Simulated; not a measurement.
# CH₃F₃Si: one molecule under many settings, part 2 of 2

Gaussian basis; the settings change from run to run.

### 7 PBEsol/6-31G*

Options: density fitting with cc-pVTZ-jkfit, a grid of angular degree 23, a point charge of 2.00 e beside it, high accuracy.

in.yaml reads:

```yaml
crystal:
  periodic: [false, false, false]
  atoms:
    - {symbol: F, position_ang: [-0.819930, 1.741805, -0.078859]}
    - {symbol: C, position_ang: [-0.018852, 0.798203, 0.553812]}
    - {symbol: Si, position_ang: [0.026706, -0.766748, -0.476501]}
    - {symbol: F, position_ang: [0.834367, -1.854782, 0.351834]}
    - {symbol: F, position_ang: [0.820701, -0.497841, -1.821434]}
    - {symbol: H, position_ang: [-0.431127, 0.603217, 1.549986]}
    - {symbol: H, position_ang: [0.983412, 1.220490, 0.684034]}
    - {symbol: H, position_ang: [-1.303076, -1.301544, -0.818672]}
basis:
  gaussian: {orbitals: "6-31G*", fitting: {mean_field: cc-pVTZ-jkfit}, final_grid: {core_spheres: 8, valence_spheres: 7, degree: 23}, point_charges: [{charge: 2.00, position_ang: [3.528, 0.730, -0.040]}]}
hamiltonian: {xc: {name: PBEsol}}
accuracy: high
output: {forces: true}
```

Run with:

```console
$ dft run in.yaml --threads 2 --pin off --events-out ev --progress --plain --max-ram 4352MiB
```

The program printed:

```text
Functional definition: PBEsol
  name "PBEsol"
  cite "Perdew et al., Phys. Rev. Lett. 100, 136406 (2008) doi:10.1103/PhysRevLett.100.136406"
  cite "Perdew, Burke & Ernzerhof, Phys. Rev. Lett. 77, 3865 (1996) doi:10.1103/PhysRevLett.77.3865"
  parent pbesol
  exchange = pbesol_x
  correlation = pbesol_c
527 factors; integrals over basis functions are off by at most 1.2e-1 eV
mean field evaluation 1: about -17056.2295 eV, gradient 4.7e1 eV
mean field evaluation 2: about -17050.5278 eV, gradient 7.5e1 eV
mean field evaluation 4: about -17060.2892 eV, gradient 3.4e0 eV
mean field evaluation 8: about -17060.3160 eV, gradient 5.1e-2 eV
mean field evaluation 16: about -17060.3161 eV, gradient 1.3e-6 eV
mean field -17060.31605201 eV, -626.9550510140 hartree, gradient 5.0e-8 eV, S^2 0.000000; 0 other end points of the search recorded, 0 dependent functions left out
the calculation of the forces begins
reference -17060.31605549 eV, -626.9550511417 hartree; 25, 25 occupied and 60, 60 virtual orbitals, 527 factors
Total energy: -17060.31605549 eV, -626.9550511417 hartree
Atom 0 at    -0.819930     1.741805    -0.078859 Å, force     0.555910    -0.458909     0.138023 eV/Å
Atom 1 at    -0.018852     0.798203     0.553812 Å, force    -1.361650     0.425362    -0.807522 eV/Å
Atom 2 at     0.026706    -0.766748    -0.476501 Å, force    -2.493233    -0.666693    -0.002933 eV/Å
Atom 3 at     0.834367    -1.854782     0.351834 Å, force     1.126832    -0.235030     0.562745 eV/Å
Atom 4 at     0.820701    -0.497841    -1.821434 Å, force     1.372908     0.596961    -0.678327 eV/Å
Atom 5 at    -0.431127     0.603217     1.549986 Å, force     0.060545    -0.076573     0.513560 eV/Å
Atom 6 at     0.983412     1.220490     0.684034 Å, force     1.462960     0.431369     0.359569 eV/Å
Atom 7 at    -1.303076    -1.301544    -0.818672 Å, force    -0.188313     0.072005     0.018767 eV/Å
Dipole moment:    -0.673861    -0.194457     0.229491 e Å
```

Run time: 0.7 s. Hardware: 2 threads of Arm Neoverse V1, shared host.

Largest force 2.581 eV/Å, dipole 3.54 D.

### 8 B97M-V/def2-TZVPP

Options: atoms shaken by 0.15 Å, density fitting with cc-pVTZ-jkfit, a point charge of 0.50 e beside it, high accuracy.

in.yaml reads:

```yaml
crystal:
  periodic: [false, false, false]
  atoms:
    - {symbol: F, position_ang: [-0.958820, 1.807959, -0.226371]}
    - {symbol: C, position_ang: [-0.083408, 0.591152, 0.401450]}
    - {symbol: Si, position_ang: [0.229174, -0.910876, -0.280780]}
    - {symbol: F, position_ang: [1.047803, -1.978259, 0.422037]}
    - {symbol: F, position_ang: [0.845202, -0.196358, -1.916240]}
    - {symbol: H, position_ang: [-0.439675, 0.628339, 1.484989]}
    - {symbol: H, position_ang: [1.102139, 1.119942, 0.707717]}
    - {symbol: H, position_ang: [-1.163802, -1.299683, -0.818063]}
basis:
  gaussian: {orbitals: def2-TZVPP, fitting: {mean_field: cc-pVTZ-jkfit}, point_charges: [{charge: 0.50, position_ang: [4.001, -0.174, 0.179]}]}
hamiltonian: {xc: {name: B97M-V}}
accuracy: high
```

Same command.

The program printed:

```text
Functional definition: B97M-V
  name "B97M-V"
  cite "Mardirossian & Head-Gordon, J. Chem. Phys. 142, 074111 (2015) doi:10.1063/1.4907719"
  cite "Becke, J. Chem. Phys. 107, 8554 (1997) doi:10.1063/1.475007"
  cite "Vydrov & Van Voorhis, J. Chem. Phys. 133, 244103 (2010) doi:10.1063/1.3521275"
  # Of w^i u^j: cxij and so on, Table III.
  parameter cx00 = 1.000
  parameter cx01 = 1.308
  parameter cx02 = 1.901
  parameter cx10 = 0.416
  parameter cx11 = 3.070
  parameter css00 = 1.000
  parameter css02 = -1.855
  parameter css10 = -5.668
  parameter css32 = -20.497
  parameter css42 = -20.364
  parameter cos00 = 1.000
  parameter cos01 = 1.573
  parameter cos03 = -6.298
  parameter cos10 = 2.535
  parameter cos32 = -6.427
  parameter b = 6.0
  parameter c = 0.01
  gx(w, u) = cx00 + cx01*u + cx02*u^2 + (cx10 + cx11*u)*w
  gss(w, u) = css00 + css02*u^2 + css10*w + (css32*w^3 + css42*w^4)*u^2
  gos(w, u) = cos00 + cos01*u + cos03*u^3 + cos10*w + cos32*w^3*u^2
  exchange = spin_sum(e_x_unif_s*gx(b97_w, b97_u_x))
  correlation = spin_sum(e_c_pw_mod_same_spin*gss(b97_w, b97_u_same))
      + integral(e_c_pw_mod_opposite_spin*gos(b97_w_opposite, b97_u_opposite)) + vv10(b, c)
527 factors; integrals over basis functions are off by at most 9.9e-1 eV
mean field evaluation 1: about -17107.8225 eV, gradient 5.6e1 eV
mean field evaluation 2: about -17094.0062 eV, gradient 1.1e2 eV
mean field evaluation 4: about -17113.0520 eV, gradient 5.0e0 eV
mean field evaluation 8: about -17113.0971 eV, gradient 1.2e-1 eV
mean field evaluation 16: about -17113.1032 eV, gradient 3.6e-4 eV
mean field -17113.10320013 eV, -628.8949429270 hartree, gradient 2.5e-8 eV, S^2 0.000000; 0 other end points of the search recorded, 0 dependent functions left out
reference -17113.10320579 eV, -628.8949431348 hartree; 25, 25 occupied and 183, 183 virtual orbitals, 527 factors
Total energy: -17113.10320579 eV, -628.8949431348 hartree
```

Run time: 54 s. Hardware: 2 threads of Arm Neoverse V1, shared host; peak memory 0.51 GiB.

### 9 wB97/def2-TZVP

This run has charge +1, multiplicity 2, coordinates scaled by 0.96, density fitting with def2-universal-jkfit.

in.yaml reads:

```yaml
crystal:
  periodic: [false, false, false]
  atoms:
    - {symbol: F, position_ang: [-0.787133, 1.672133, -0.075705]}
    - {symbol: C, position_ang: [-0.018098, 0.766275, 0.531660]}
    - {symbol: Si, position_ang: [0.025638, -0.736079, -0.457441]}
    - {symbol: F, position_ang: [0.800992, -1.780591, 0.337761]}
    - {symbol: F, position_ang: [0.787873, -0.477927, -1.748577]}
    - {symbol: H, position_ang: [-0.413882, 0.579089, 1.487986]}
    - {symbol: H, position_ang: [0.944076, 1.171670, 0.656673]}
    - {symbol: H, position_ang: [-1.250953, -1.249482, -0.785926]}
basis:
  gaussian: {orbitals: def2-TZVP, fitting: {mean_field: def2-universal-jkfit}}
total_charge: 1
magnetization: {spin_polarized: true, initial_magnetization: 1}
hamiltonian: {xc: {name: wB97}}
output: {forces: true}
```

Launched as before.

The program printed:

```text
Functional definition: wB97
  name "wB97"
  cite "Chai & Head-Gordon, J. Chem. Phys. 128, 084106 (2008) doi:10.1063/1.2834918"
  cite "Becke, J. Chem. Phys. 107, 8554 (1997) doi:10.1063/1.475007"
  parameter omega = 0.4/bohr
  parameter cx1 = 1.13116
  parameter cx2 = -2.74915
  parameter cx3 = 12.0900
  parameter cx4 = -5.71642
  parameter css1 = -2.55352
  parameter css2 = 11.8926
  parameter css3 = -26.9452
  parameter css4 = 17.0927
  parameter cos1 = 3.99051
  parameter cos2 = -17.0066
  parameter cos3 = 1.07292
  parameter cos4 = 8.88211
  # The coefficients of nought are those of the uniform gas.
  exchange = spin_sum(e_x_unif_sr(omega)*poly(b97_u_x, 1, cx1, cx2, cx3, cx4)) + exact_x_lr(omega)
  correlation = spin_sum(e_c_pw_same_spin*poly(b97_u_same, 1, css1, css2, css3, css4))
      + integral(e_c_pw_opposite_spin*poly(b97_u_opposite, 1, cos1, cos2, cos3, cos4))
488 factors; integrals over basis functions are off by at most 1.6e0 eV
488 factors; integrals over basis functions are off by at most 1.9e-6 eV
mean field evaluation 1: about -17099.6693 eV, gradient 5.5e1 eV
mean field evaluation 2: about -17097.3400 eV, gradient 6.6e1 eV
mean field evaluation 4: about -17108.2176 eV, gradient 1.9e0 eV
mean field evaluation 8: about -17108.2559 eV, gradient 2.6e-1 eV
mean field evaluation 16: about -17108.2608 eV, gradient 2.5e-3 eV
mean field -17108.26083645 eV, -628.7169893440 hartree, gradient 2.7e-5 eV, S^2 0.755237; 0 other end points of the search recorded, 0 dependent functions left out
the calculation of the forces begins
reference -17108.26082865 eV, -628.7169890570 hartree; 25, 24 occupied and 154, 155 virtual orbitals, 488 factors
Total energy: -17108.26082865 eV, -628.7169890570 hartree
Atom 0 at    -0.787133     1.672133    -0.075705 Å, force     0.124423    -0.446803    -0.281301 eV/Å
Atom 1 at    -0.018098     0.766275     0.531660 Å, force    -1.699985     5.312803     1.769264 eV/Å
Atom 2 at     0.025638    -0.736079    -0.457441 Å, force     0.376060    -3.950748    -2.423132 eV/Å
Atom 3 at     0.800992    -1.780591     0.337761 Å, force     0.831286    -0.759247     1.544903 eV/Å
Atom 4 at     0.787873    -0.477927    -1.748577 Å, force     0.841128     1.038857    -1.488434 eV/Å
Atom 5 at    -0.413882     0.579089     1.487986 Å, force    -1.160585    -1.330940     1.490462 eV/Å
Atom 6 at     0.944076     1.171670     0.656673 Å, force     2.359124     0.082766    -0.674174 eV/Å
Atom 7 at    -1.250953    -1.249482    -0.785926 Å, force    -1.671451     0.053312     0.062411 eV/Å
Dipole moment:    -0.326895     0.396174     0.580171 e Å
```

Wall time 15 s (2 threads of Arm Neoverse V1, shared host); peak memory 0.46 GiB.

Largest force 5.852 eV/Å, ⟨S²⟩ 0.755.

### 10 BLYP/ANO-RCC-VTZP

This run has finite nuclei, D3(BJ) dispersion.

in.yaml reads:

```yaml
crystal:
  periodic: [false, false, false]
  atoms:
    - {symbol: F, position_ang: [-0.819930, 1.741805, -0.078859]}
    - {symbol: C, position_ang: [-0.018852, 0.798203, 0.553812]}
    - {symbol: Si, position_ang: [0.026706, -0.766748, -0.476501]}
    - {symbol: F, position_ang: [0.834367, -1.854782, 0.351834]}
    - {symbol: F, position_ang: [0.820701, -0.497841, -1.821434]}
    - {symbol: H, position_ang: [-0.431127, 0.603217, 1.549986]}
    - {symbol: H, position_ang: [0.983412, 1.220490, 0.684034]}
    - {symbol: H, position_ang: [-1.303076, -1.301544, -0.818672]}
basis:
  gaussian: {orbitals: ANO-RCC-VTZP, nuclear_model: gaussian}
hamiltonian: {xc: {name: BLYP}, dispersion: d3bj}
output: {forces: true}
```

The command is unchanged.

The program printed:

```text
Functional definition: BLYP
  name "BLYP"
  cite "Becke, Phys. Rev. A 38, 3098 (1988) doi:10.1103/PhysRevA.38.3098"
  cite "Lee, Yang & Parr, Phys. Rev. B 37, 785 (1988) doi:10.1103/PhysRevB.37.785"
  parameter beta = 0.0042
  parameter a = 0.04918
  parameter b = 0.132
  parameter c = 0.2533
  parameter d = 0.349
  exchange = b88_x(beta = beta)
  correlation = lyp_c(a = a, b = b, c = c, d = d)
1376 factors; their error is unknown
mean field evaluation 1: about -17138.0161 eV, gradient 6.6e1 eV
mean field evaluation 2: about -17124.1290 eV, gradient 1.1e2 eV
mean field evaluation 4: about -17145.3483 eV, gradient 6.2e0 eV
mean field evaluation 8: about -17145.3955 eV, gradient 2.0e-1 eV
mean field evaluation 16: about -17145.3956 eV, gradient 5.1e-5 eV
mean field -17145.39556439 eV, -630.0816654249 hartree, gradient 5.1e-5 eV, S^2 0.000000; 0 other end points of the search recorded, 0 dependent functions left out
the calculation of the forces begins
reference -17145.39598467 eV, -630.0816808699 hartree; 25, 25 occupied and 171, 171 virtual orbitals, 1376 factors
Total energy: -17145.67266213 eV, -630.0918485791 hartree
Relativity: scalar
Atom 0 at    -0.819930     1.741805    -0.078859 Å, force    -0.624711     0.765000    -0.474901 eV/Å
Atom 1 at    -0.018852     0.798203     0.553812 Å, force     0.501146    -0.480196     0.478434 eV/Å
Atom 2 at     0.026706    -0.766748    -0.476501 Å, force    -0.978226     0.258342     0.203127 eV/Å
Atom 3 at     0.834367    -1.854782     0.351834 Å, force     0.543461    -0.759705     0.568568 eV/Å
Atom 4 at     0.820701    -0.497841    -1.821434 Å, force     0.529437     0.193327    -0.933837 eV/Å
Atom 5 at    -0.431127     0.603217     1.549986 Å, force    -0.044403    -0.015791     0.143576 eV/Å
Atom 6 at     0.983412     1.220490     0.684034 Å, force     0.133907     0.059677     0.034946 eV/Å
Atom 7 at    -1.303076    -1.301544    -0.818672 Å, force    -0.060612    -0.020654    -0.019913 eV/Å
Dipole moment:    -0.057218    -0.026504     0.280633 e Å
```

Run time: 8 s. Hardware: 2 threads of Arm Neoverse V1, shared host; peak memory 0.31 GiB.

Largest force 1.096 eV/Å, dipole 1.38 D.

### 11 The runs in one table

| level | charge | multiplicity | geometry | functions | energy (eV) | time |
| --- | --- | --- | --- | --- | --- | --- |
| CAM-B3LYP/def2-SVPD | 0 | 1 | relaxed | 137 | -17106.057 | 3.7 s |
| PBE0/6-31++G** | 0 | 1 | relaxed | 117 | -17126.646 | 2.2 s |
| HF/def2-mTZVPP | 0 | 1 | relaxed | 133 | -17065.390 | 6 s |
| HSE06/6-31G* | 0 | 1 | shaken | 85 | -17102.453 | 3.1 s |
| SVWN5/def2-mTZVP | 0 | 1 | relaxed | 107 | -17028.119 | 0.8 s |
| PBEsol/6-31G* | 0 | 1 | relaxed, point charge | 85 | -17060.316 | 0.7 s |
| B97M-V/def2-TZVPP | 0 | 1 | shaken, point charge | 208 | -17113.103 | 54 s |
| wB97/def2-TZVP | 1 | 2 | scaled | 179 | -17108.261 | 15 s |
| BLYP/ANO-RCC-VTZP | 0 | 1 | relaxed | 196 | -17145.673 | 8 s |

### 12 Results

The summary covers parts 1 to 2.

| quantity | value |
| --- | --- |
| runs | 9 |
| quickest | PBEsol/6-31G*, 0.7 s |
| slowest | B97M-V/def2-TZVPP, 54 s |
| spread of total energies, same state and geometry | 117.6 eV |
| dipole, same state and geometry | 1.38 to 1.59 D |

In words: Run time spans a factor of 76, from PBEsol/6-31G* to B97M-V/def2-TZVPP. The jobs differ in tasks and options as well as level. The totals spread over 118 eV; they can't be compared across methods or bases. Some of these runs are scalar-relativistic and others not, which shifts the totals of all-electron atoms past neon by eV; core potentials, where a basis has them, take the core out of the total altogether. At the PBE0-D4/def2-TZVP geometry and in the same state, runs without warnings or point charges leave forces up to 1.59 eV/Å (CAM-B3LYP/def2-SVPD), against 7.0 eV/Å where the atoms were moved. At that geometry and state the dipole changes by 15 % between the lowest and highest value.
